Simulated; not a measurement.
# CH₅ClFNSn: single points with varied inputs

How do the results and run time of CH₅ClFNSn respond when the settings are drawn wide?

Program: an electronic-structure code, Gaussian basis. Level of theory: the settings change from run to run. These are calculated values, not measurements.

## 1. The geometry

The structure was relaxed beforehand with PBE0-D4 in a triple-zeta def2 set. Sn takes a core potential in def2 sets; no spin-orbit term is included.

10 atoms, charge 0, spin multiplicity 1.

Atoms are counted from 1 here; the program's logs count them from 0.

Bond lengths: C1–N2 1.457 Å, C1–H6 1.097 Å, C1–H7 1.094 Å, C1–H8 1.092 Å, N2–Sn3 1.991 Å, N2–H9 1.011 Å, Sn3–F4 1.910 Å, Sn3–Cl5 2.323 Å, Sn3–H10 1.692 Å. Angles: N2–C1–H6 114.3°, N2–C1–H7 109.5°, N2–C1–H8 109.5°, H6–C1–H7 108.3°, H6–C1–H8 108.0°, H7–C1–H8 107.1°, C1–N2–Sn3 119.0°, C1–N2–H9 112.0°, Sn3–N2–H9 113.5°, N2–Sn3–F4 103.1°, N2–Sn3–Cl5 112.8°, N2–Sn3–H10 116.5°, F4–Sn3–Cl5 102.5°, F4–Sn3–H10 109.6°, Cl5–Sn3–H10 111.0°.

## 2. wB97X/ANO-RCC-VTZP

Input file in.yaml:

```yaml
crystal:
  periodic: [false, false, false]
  atoms:
    - {symbol: C, position_ang: [-1.309382, -0.039408, -0.674322]}
    - {symbol: N, position_ang: [-0.217768, -0.849146, -0.148361]}
    - {symbol: Sn, position_ang: [1.280656, 0.053404, 0.802458]}
    - {symbol: F, position_ang: [0.396702, 0.989117, 2.213941]}
    - {symbol: Cl, position_ang: [2.220800, 1.780125, -0.435335]}
    - {symbol: H, position_ang: [-1.047319, 0.548018, -1.562367]}
    - {symbol: H, position_ang: [-2.153376, -0.686699, -0.928174]}
    - {symbol: H, position_ang: [-1.654446, 0.651401, 0.097302]}
    - {symbol: H, position_ang: [0.089040, -1.547157, -0.812327]}
    - {symbol: H, position_ang: [2.478190, -0.950955, 1.450186]}
basis:
  gaussian: {orbitals: ANO-RCC-VTZP}
hamiltonian: {xc: {name: wB97X}}
output: {forces: true}
```

Run with:

```console
$ dft run in.yaml --threads 4 --pin off --events-out ev --progress --plain --max-ram 10444MiB
```

Standard output:

```text
Functional definition: wB97X
  name "wB97X"
  cite "Chai & Head-Gordon, J. Chem. Phys. 128, 084106 (2008) doi:10.1063/1.2834918"
  cite "Becke, J. Chem. Phys. 107, 8554 (1997) doi:10.1063/1.475007"
  parameter omega = 0.3/bohr
  parameter cx = 0.157706
  parameter cx1 = 0.726479
  parameter cx2 = 1.04760
  parameter cx3 = -5.70635
  parameter cx4 = 13.2794
  parameter css1 = -4.33879
  parameter css2 = 18.2308
  parameter css3 = -31.7430
  parameter css4 = 17.2901
  parameter cos1 = 2.37031
  parameter cos2 = -11.3995
  parameter cos3 = 6.58405
  parameter cos4 = -3.78132
  # The coefficients of nought are those of the uniform gas.
  exchange = spin_sum(e_x_unif_sr(omega)*poly(b97_u_x, 1 - cx, cx1, cx2, cx3, cx4)) + cx*exact_x_sr(omega)
      + exact_x_lr(omega)
  correlation = spin_sum(e_c_pw_same_spin*poly(b97_u_same, 1, css1, css2, css3, css4))
      + integral(e_c_pw_opposite_spin*poly(b97_u_opposite, 1, cos1, cos2, cos3, cos4))
2032 factors; their error is unknown
425 factors; integrals over basis functions are off by at most 9.2e-6 eV
mean field evaluation 1: about -185964.7544 eV, gradient 6.1e1 eV
mean field evaluation 2: about -185962.7268 eV, gradient 7.4e1 eV
mean field evaluation 4: about -185971.8134 eV, gradient 2.5e0 eV
mean field evaluation 8: about -185971.8227 eV, gradient 6.3e-2 eV
mean field evaluation 16: about -185971.9454 eV, gradient 1.8e-4 eV
mean field -185971.94536651 eV, -6834.3429359071 hartree, gradient 1.4e-5 eV, S^2 0.000000; 0 other end points of the search recorded, 0 dependent functions left out
the calculation of the forces begins
reference -185971.94529169 eV, -6834.3429331577 hartree; 47, 47 occupied and 215, 215 virtual orbitals, 2032 factors
Total energy: -185971.94529169 eV, -6834.3429331577 hartree
Relativity: scalar
Atom 0 at    -1.309382    -0.039408    -0.674322 Å, force    -0.218114     0.081320    -0.073824 eV/Å
Atom 1 at    -0.217768    -0.849146    -0.148361 Å, force     0.270843    -0.079491    -0.050383 eV/Å
Atom 2 at     1.280656     0.053404     0.802458 Å, force     0.037521    -0.109513    -0.075971 eV/Å
Atom 3 at     0.396702     0.989117     2.213941 Å, force    -0.055016     0.068834     0.087872 eV/Å
Atom 4 at     2.220800     1.780125    -0.435335 Å, force    -0.018249    -0.021268     0.014542 eV/Å
Atom 5 at    -1.047319     0.548018    -1.562367 Å, force     0.005730    -0.044673     0.058859 eV/Å
Atom 6 at    -2.153376    -0.686699    -0.928174 Å, force     0.054181     0.063349     0.014820 eV/Å
Atom 7 at    -1.654446     0.651401     0.097302 Å, force     0.015207    -0.029836    -0.030975 eV/Å
Atom 8 at     0.089040    -1.547157    -0.812327 Å, force    -0.064087     0.038376     0.081542 eV/Å
Atom 9 at     2.478190    -0.950955     1.450186 Å, force    -0.028016     0.032902    -0.026483 eV/Å
Dipole moment:     0.020808    -0.618694    -0.359092 e Å
```

It took 27 s on 4 threads of AMD EPYC 7B13, shared host; peak memory 1.8 GiB.

Largest force 0.287 eV/Å, dipole 3.44 D.

## 3. HF/def2-TZVPP

Set apart from the defaults: charge +1, multiplicity 2, atoms shaken by 0.03 Å.

Input file in.yaml:

```yaml
crystal:
  periodic: [false, false, false]
  atoms:
    - {symbol: C, position_ang: [-1.307306, -0.026124, -0.705294]}
    - {symbol: N, position_ang: [-0.219848, -0.820617, -0.139898]}
    - {symbol: Sn, position_ang: [1.281950, 0.017217, 0.828233]}
    - {symbol: F, position_ang: [0.368618, 1.010259, 2.198687]}
    - {symbol: Cl, position_ang: [2.196155, 1.735094, -0.433661]}
    - {symbol: H, position_ang: [-1.019815, 0.619702, -1.584414]}
    - {symbol: H, position_ang: [-2.204261, -0.711697, -0.892024]}
    - {symbol: H, position_ang: [-1.597785, 0.610653, 0.088190]}
    - {symbol: H, position_ang: [0.102530, -1.537966, -0.816980]}
    - {symbol: H, position_ang: [2.505493, -0.971769, 1.503923]}
basis:
  gaussian: {orbitals: def2-TZVPP}
total_charge: 1
magnetization: {spin_polarized: true, initial_magnetization: 1}
hamiltonian: {xc: {name: HF}}
output: {forces: true}
```

The command is unchanged.

Standard output:

```text
Functional definition: HF
  name "HF"
  cite "Fock, Z. Phys. 61, 126 (1930) doi:10.1007/BF01340294"
  parent pbe
  exchange = exact_x
  correlation = 0
1800 factors; their error is unknown
mean field evaluation 1: about -23594.7558 eV, gradient 4.0e1 eV
mean field evaluation 2: about -23599.0829 eV, gradient 3.0e1 eV
mean field evaluation 4: about -23601.8512 eV, gradient 2.2e0 eV
mean field evaluation 8: about -23601.9701 eV, gradient 1.9e-1 eV
mean field evaluation 16: about -23602.4782 eV, gradient 2.1e-5 eV
mean field evaluation 32: about -23600.1940 eV, gradient 6.2e-1 eV
mean field evaluation 64: about -23601.9716 eV, gradient 9.1e-2 eV
mean field -23602.47824118 eV, -867.3750770290 hartree, gradient 2.1e-5 eV, S^2 0.764636; 0 other end points of the search recorded, 0 dependent functions left out
the calculation of the forces begins
reference -23602.47824118 eV, -867.3750770290 hartree; 33, 32 occupied and 222, 223 virtual orbitals, 1800 factors
Total energy: -23602.47824118 eV, -867.3750770290 hartree
Atom 0 at    -1.307306    -0.026124    -0.705294 Å, force    -2.172409    -0.644018     0.127189 eV/Å
Atom 1 at    -0.219848    -0.820617    -0.139898 Å, force    -0.646662    -1.276111    -4.314214 eV/Å
Atom 2 at     1.281950     0.017217     0.828233 Å, force     3.218972     3.139527     3.736468 eV/Å
Atom 3 at     0.368618     1.010259     2.198687 Å, force     0.429258    -1.140228    -1.318322 eV/Å
Atom 4 at     2.196155     1.735094    -0.433661 Å, force    -0.627263    -0.895157     0.113129 eV/Å
Atom 5 at    -1.019815     0.619702    -1.584414 Å, force     0.028923    -1.354321     0.868013 eV/Å
Atom 6 at    -2.204261    -0.711697    -0.892024 Å, force     1.684914     1.091281    -0.265010 eV/Å
Atom 7 at    -1.597785     0.610653     0.088190 Å, force    -0.441492     0.847882     0.388137 eV/Å
Atom 8 at     0.102530    -1.537966    -0.816980 Å, force    -0.820515     0.219132     1.029823 eV/Å
Atom 9 at     2.505493    -0.971769     1.503923 Å, force    -0.653726     0.012014    -0.365213 eV/Å
Dipole moment:    -0.807981    -1.317849    -0.943421 e Å
```

Run time: 10 s. Hardware: 4 threads of AMD EPYC 7B13, shared host; peak memory 1 GiB.

Largest force 5.846 eV/Å, ⟨S²⟩ 0.765.

## 4. PBE/def2-SVPD

This run has D3(BJ) with three-body dispersion, the search for lower states set to light.

Input file in.yaml:

```yaml
crystal:
  periodic: [false, false, false]
  atoms:
    - {symbol: C, position_ang: [-1.309382, -0.039408, -0.674322]}
    - {symbol: N, position_ang: [-0.217768, -0.849146, -0.148361]}
    - {symbol: Sn, position_ang: [1.280656, 0.053404, 0.802458]}
    - {symbol: F, position_ang: [0.396702, 0.989117, 2.213941]}
    - {symbol: Cl, position_ang: [2.220800, 1.780125, -0.435335]}
    - {symbol: H, position_ang: [-1.047319, 0.548018, -1.562367]}
    - {symbol: H, position_ang: [-2.153376, -0.686699, -0.928174]}
    - {symbol: H, position_ang: [-1.654446, 0.651401, 0.097302]}
    - {symbol: H, position_ang: [0.089040, -1.547157, -0.812327]}
    - {symbol: H, position_ang: [2.478190, -0.950955, 1.450186]}
basis:
  gaussian: {orbitals: def2-SVPD}
hamiltonian: {xc: {name: PBE}, dispersion: d3bjatm}
scf: {lower_state_search: light}
```

Launched as before.

Standard output:

```text
Functional definition: PBE
  name "PBE"
  cite "Perdew, Burke & Ernzerhof, Phys. Rev. Lett. 77, 3865 (1996) doi:10.1103/PhysRevLett.77.3865"
  parent pbe
  parameter kappa = 0.804
  parameter beta = 0.06672455060314922
  exchange = pbe_x(kappa = kappa, mu = beta*pi^2/3)
  correlation = pbe_c(beta = beta)
1478 factors; their error is unknown
mean field evaluation 1: about -23650.6442 eV, gradient 7.5e1 eV
mean field evaluation 2: about -23568.5832 eV, gradient 1.9e2 eV
mean field evaluation 4: about -23661.9882 eV, gradient 1.7e1 eV
mean field evaluation 8: about -23662.6681 eV, gradient 1.7e-1 eV
mean field evaluation 16: about -23662.6172 eV, gradient 1.4e-4 eV
mean field -23662.61715220 eV, -869.5851412455 hartree, gradient 7.4e-6 eV, S^2 0.000000; 0 other end points of the search recorded, 0 dependent functions left out
reference -23662.61720511 eV, -869.5851431897 hartree; 33, 33 occupied and 129, 129 virtual orbitals, 1478 factors
Total energy: -23662.83936076 eV, -869.5933072595 hartree
```

It took 1.4 s on 4 threads of AMD EPYC 7B13, shared host.

## 5. r2SCANh/x2c-TZVPPall

This run has D3(BJ) with three-body dispersion.

in.yaml: that of step 4 with these lines changed.

```diff
@@ -14,4 +14,3 @@
 basis:
-  gaussian: {orbitals: def2-SVPD}
-hamiltonian: {xc: {name: PBE}, dispersion: d3bjatm}
-scf: {lower_state_search: light}
+  gaussian: {orbitals: x2c-TZVPPall}
+hamiltonian: {xc: {name: r2SCANh}, dispersion: d3bjatm}
```

Launched as before.

Standard output:

```text
Functional definition: r2SCANh
  name "r2SCANh"
  cite "Bursch, Neugebauer, Ehlert & Grimme, J. Chem. Phys. 156, 134105 (2022) doi:10.1063/5.0086040"
  cite "Furness, Kaplan, Ning, Perdew & Sun, J. Phys. Chem. Lett. 11, 8208 (2020) doi:10.1021/acs.jpclett.0c02405"
  cite "Furness, Kaplan, Ning, Perdew & Sun, J. Phys. Chem. Lett. 11, 9248 (2020) doi:10.1021/acs.jpclett.0c03077"
  parent r2scan
  parameter a = 0.1
  parameter k0 = 0.174
  parameter k1 = 0.065
  parameter a1 = 4.9479
  exchange = (1 - a)*r2scan_x(k0 = k0, k1 = k1, a1 = a1) + a*exact_x
  correlation = r2scan_c
1704 factors; their error is unknown
mean field evaluation 1: about -185955.8694 eV, gradient 7.4e1 eV
mean field evaluation 2: about -185912.1397 eV, gradient 1.5e2 eV
mean field evaluation 4: about -185966.3668 eV, gradient 1.0e1 eV
mean field evaluation 8: about -185966.5639 eV, gradient 3.9e-1 eV
mean field evaluation 16: about -185966.7409 eV, gradient 5.1e-4 eV
mean field -185966.74089639 eV, -6834.1516751580 hartree, gradient 1.0e-5 eV, S^2 0.000000; 0 other end points of the search recorded, 0 dependent functions left out
reference -185966.74090693 eV, -6834.1516755455 hartree; 47, 47 occupied and 218, 218 virtual orbitals, 1704 factors
Total energy: -185966.81052990 eV, -6834.1542341423 hartree
Relativity: scalar
```

It took 6 s on 4 threads of AMD EPYC 7B13, shared host; peak memory 0.84 GiB.

## 6. B97/def2-SVP

This run has the search for lower states set to off.

in.yaml: that of step 5 with these lines changed.

```diff
@@ -14,3 +14,5 @@
 basis:
-  gaussian: {orbitals: x2c-TZVPPall}
-hamiltonian: {xc: {name: r2SCANh}, dispersion: d3bjatm}
+  gaussian: {orbitals: def2-SVP}
+hamiltonian: {xc: {name: B97}}
+scf: {lower_state_search: off}
+output: {forces: true}
```

Launched as before.

Standard output:

```text
Functional definition: B97
  name "B97"
  cite "Becke, J. Chem. Phys. 107, 8554 (1997) doi:10.1063/1.475007"
  parameter cx = 0.1943
  parameter cx0 = 0.8094
  parameter cx1 = 0.5073
  parameter cx2 = 0.7481
  parameter css0 = 0.1737
  parameter css1 = 2.3487
  parameter css2 = -2.4868
  parameter cos0 = 0.9454
  parameter cos1 = 0.7471
  parameter cos2 = -4.5961
  exchange = spin_sum(e_x_unif_s*poly(b97_u_x, cx0, cx1, cx2)) + cx*exact_x
  correlation = spin_sum(e_c_pw_same_spin*poly(b97_u_same, css0, css1, css2))
      + integral(e_c_pw_opposite_spin*poly(b97_u_opposite, cos0, cos1, cos2))
these checks for a lower state are left out or cut short: stability, starts, cluster_reference, orbital_swaps, neighbouring_geometries, increment
1172 factors; integrals over basis functions are off by at most 1.3e-3 eV
mean field evaluation 1: about -23661.5640 eV, gradient 6.3e1 eV
mean field evaluation 2: about -23633.9557 eV, gradient 1.2e2 eV
mean field evaluation 4: about -23669.8769 eV, gradient 7.9e0 eV
mean field evaluation 8: about -23670.1567 eV, gradient 1.2e0 eV
mean field evaluation 16: about -23670.1598 eV, gradient 1.2e-4 eV
mean field -23670.15980605 eV, -869.8623286617 hartree, gradient 1.2e-6 eV, S^2 0.000000; 0 other end points of the search recorded, 0 dependent functions left out
the calculation of the forces begins
reference -23670.15983178 eV, -869.8623296074 hartree; 33, 33 occupied and 78, 78 virtual orbitals, 1172 factors
Total energy: -23670.15983178 eV, -869.8623296074 hartree
Atom 0 at    -1.309382    -0.039408    -0.674322 Å, force     0.131630    -0.152637     0.071762 eV/Å
Atom 1 at    -0.217768    -0.849146    -0.148361 Å, force    -0.377001    -0.144190    -0.044909 eV/Å
Atom 2 at     1.280656     0.053404     0.802458 Å, force     0.497630    -0.482200    -0.000397 eV/Å
Atom 3 at     0.396702     0.989117     2.213941 Å, force    -0.408679     0.436691     0.696215 eV/Å
Atom 4 at     2.220800     1.780125    -0.435335 Å, force     0.307217     0.513482    -0.389255 eV/Å
Atom 5 at    -1.047319     0.548018    -1.562367 Å, force     0.048715     0.226666    -0.323568 eV/Å
Atom 6 at    -2.153376    -0.686699    -0.928174 Å, force    -0.316997    -0.189973    -0.102475 eV/Å
Atom 7 at    -1.654446     0.651401     0.097302 Å, force    -0.133119     0.239513     0.251643 eV/Å
Atom 8 at     0.089040    -1.547157    -0.812327 Å, force     0.116958    -0.309601    -0.232616 eV/Å
Atom 9 at     2.478190    -0.950955     1.450186 Å, force     0.133645    -0.137751     0.073599 eV/Å
Dipole moment:     0.011087    -0.597074    -0.363053 e Å
Checks for a lower state left out: stability, starts, cluster_reference, orbital_swaps, neighbouring_geometries, increment
```

Run time: 2.1 s. Hardware: 4 threads of AMD EPYC 7B13, shared host.

Largest force 0.918 eV/Å, dipole 3.36 D.

## 7. wB97/def2-TZVPD

Options: coordinates scaled by 0.96.

Input file in.yaml:

```yaml
crystal:
  periodic: [false, false, false]
  atoms:
    - {symbol: C, position_ang: [-1.257006, -0.037832, -0.647349]}
    - {symbol: N, position_ang: [-0.209057, -0.815180, -0.142427]}
    - {symbol: Sn, position_ang: [1.229430, 0.051268, 0.770359]}
    - {symbol: F, position_ang: [0.380834, 0.949552, 2.125383]}
    - {symbol: Cl, position_ang: [2.131968, 1.708920, -0.417922]}
    - {symbol: H, position_ang: [-1.005426, 0.526097, -1.499873]}
    - {symbol: H, position_ang: [-2.067241, -0.659231, -0.891047]}
    - {symbol: H, position_ang: [-1.588268, 0.625345, 0.093410]}
    - {symbol: H, position_ang: [0.085478, -1.485271, -0.779834]}
    - {symbol: H, position_ang: [2.379063, -0.912917, 1.392179]}
basis:
  gaussian: {orbitals: def2-TZVPD}
hamiltonian: {xc: {name: wB97}}
```

The command is unchanged.

Standard output:

```text
Functional definition: wB97
  name "wB97"
  cite "Chai & Head-Gordon, J. Chem. Phys. 128, 084106 (2008) doi:10.1063/1.2834918"
  cite "Becke, J. Chem. Phys. 107, 8554 (1997) doi:10.1063/1.475007"
  parameter omega = 0.4/bohr
  parameter cx1 = 1.13116
  parameter cx2 = -2.74915
  parameter cx3 = 12.0900
  parameter cx4 = -5.71642
  parameter css1 = -2.55352
  parameter css2 = 11.8926
  parameter css3 = -26.9452
  parameter css4 = 17.0927
  parameter cos1 = 3.99051
  parameter cos2 = -17.0066
  parameter cos3 = 1.07292
  parameter cos4 = 8.88211
  # The coefficients of nought are those of the uniform gas.
  exchange = spin_sum(e_x_unif_sr(omega)*poly(b97_u_x, 1, cx1, cx2, cx3, cx4)) + exact_x_lr(omega)
  correlation = spin_sum(e_c_pw_same_spin*poly(b97_u_same, 1, css1, css2, css3, css4))
      + integral(e_c_pw_opposite_spin*poly(b97_u_opposite, 1, cos1, cos2, cos3, cos4))
1489 factors; their error is unknown
640 factors; integrals over basis functions are off by at most 4.1e-5 eV
mean field evaluation 1: about -23677.4461 eV, gradient 6.0e1 eV
mean field evaluation 2: about -23677.0635 eV, gradient 6.7e1 eV
mean field evaluation 4: about -23684.0826 eV, gradient 2.7e0 eV
mean field evaluation 8: about -23684.0906 eV, gradient 5.0e-2 eV
mean field evaluation 16: about -23684.0604 eV, gradient 1.1e-4 eV
mean field -23684.06037020 eV, -870.3731649722 hartree, gradient 3.5e-5 eV, S^2 0.000000; 0 other end points of the search recorded, 0 dependent functions left out
reference -23684.06035186 eV, -870.3731642983 hartree; 33, 33 occupied and 228, 228 virtual orbitals, 1489 factors
Total energy: -23684.06035186 eV, -870.3731642983 hartree
```

Run time: 7 s. Hardware: 4 threads of AMD EPYC 7B13, shared host; peak memory 0.73 GiB.

## 8. rPW86-PBE/STO-3G

Input file in.yaml:

```yaml
crystal:
  periodic: [false, false, false]
  atoms:
    - {symbol: C, position_ang: [-1.309382, -0.039408, -0.674322]}
    - {symbol: N, position_ang: [-0.217768, -0.849146, -0.148361]}
    - {symbol: Sn, position_ang: [1.280656, 0.053404, 0.802458]}
    - {symbol: F, position_ang: [0.396702, 0.989117, 2.213941]}
    - {symbol: Cl, position_ang: [2.220800, 1.780125, -0.435335]}
    - {symbol: H, position_ang: [-1.047319, 0.548018, -1.562367]}
    - {symbol: H, position_ang: [-2.153376, -0.686699, -0.928174]}
    - {symbol: H, position_ang: [-1.654446, 0.651401, 0.097302]}
    - {symbol: H, position_ang: [0.089040, -1.547157, -0.812327]}
    - {symbol: H, position_ang: [2.478190, -0.950955, 1.450186]}
basis:
  gaussian: {orbitals: STO-3G}
hamiltonian: {xc: {name: rPW86-PBE}}
output: {forces: true}
```

The command is unchanged.

Standard output:

```text
Functional definition: rPW86-PBE
  name "rPW86-PBE"
  cite "Murray, Lee & Langreth, J. Chem. Theory Comput. 5, 2754 (2009) doi:10.1021/ct900365q"
  cite "Perdew, Burke & Ernzerhof, Phys. Rev. Lett. 77, 3865 (1996) doi:10.1103/PhysRevLett.77.3865"
  parent pbe
  exchange = rpw86_x
  correlation = pbe_c
750 factors; integrals over basis functions are off by at most 3.2e-5 eV
mean field evaluation 1: about -180012.8332 eV, gradient 2.5e1 eV
mean field evaluation 2: about -180007.7657 eV, gradient 4.9e1 eV
mean field evaluation 4: about -180015.6377 eV, gradient 1.9e0 eV
mean field evaluation 8: about -180015.5340 eV, gradient 1.0e-1 eV
mean field -180015.53404317 eV, -6615.4488571749 hartree, gradient 1.6e-5 eV, S^2 0.000000; 0 other end points of the search recorded, 0 dependent functions left out
the calculation of the forces begins
reference -180015.53411740 eV, -6615.4488599028 hartree; 47, 47 occupied and 9, 9 virtual orbitals, 750 factors
Total energy: -180015.53411740 eV, -6615.4488599028 hartree
Atom 0 at    -1.309382    -0.039408    -0.674322 Å, force    -0.535123     0.043452    -0.351307 eV/Å
Atom 1 at    -0.217768    -0.849146    -0.148361 Å, force     1.661238     0.855107     2.580290 eV/Å
Atom 2 at     1.280656     0.053404     0.802458 Å, force    -0.175487    -1.089061     0.856816 eV/Å
Atom 3 at     0.396702     0.989117     2.213941 Å, force    -0.060952     0.073451    -0.001823 eV/Å
Atom 4 at     2.220800     1.780125    -0.435335 Å, force     0.325058     0.497486    -0.406907 eV/Å
Atom 5 at    -1.047319     0.548018    -1.562367 Å, force     0.025124     0.526598    -0.761751 eV/Å
Atom 6 at    -2.153376    -0.686699    -0.928174 Å, force    -0.689742    -0.352381    -0.321620 eV/Å
Atom 7 at    -1.654446     0.651401     0.097302 Å, force    -0.230371     0.541796     0.514118 eV/Å
Atom 8 at     0.089040    -1.547157    -0.812327 Å, force     0.221380    -1.481291    -1.592138 eV/Å
Atom 9 at     2.478190    -0.950955     1.450186 Å, force    -0.541124     0.384843    -0.515680 eV/Å
Dipole moment:    -0.159950    -0.552846     0.062278 e Å
```

It took 1.6 s on 4 threads of AMD EPYC 7B13, shared host.

Largest force 3.186 eV/Å, dipole 2.78 D.

[end of part 1 of 2]
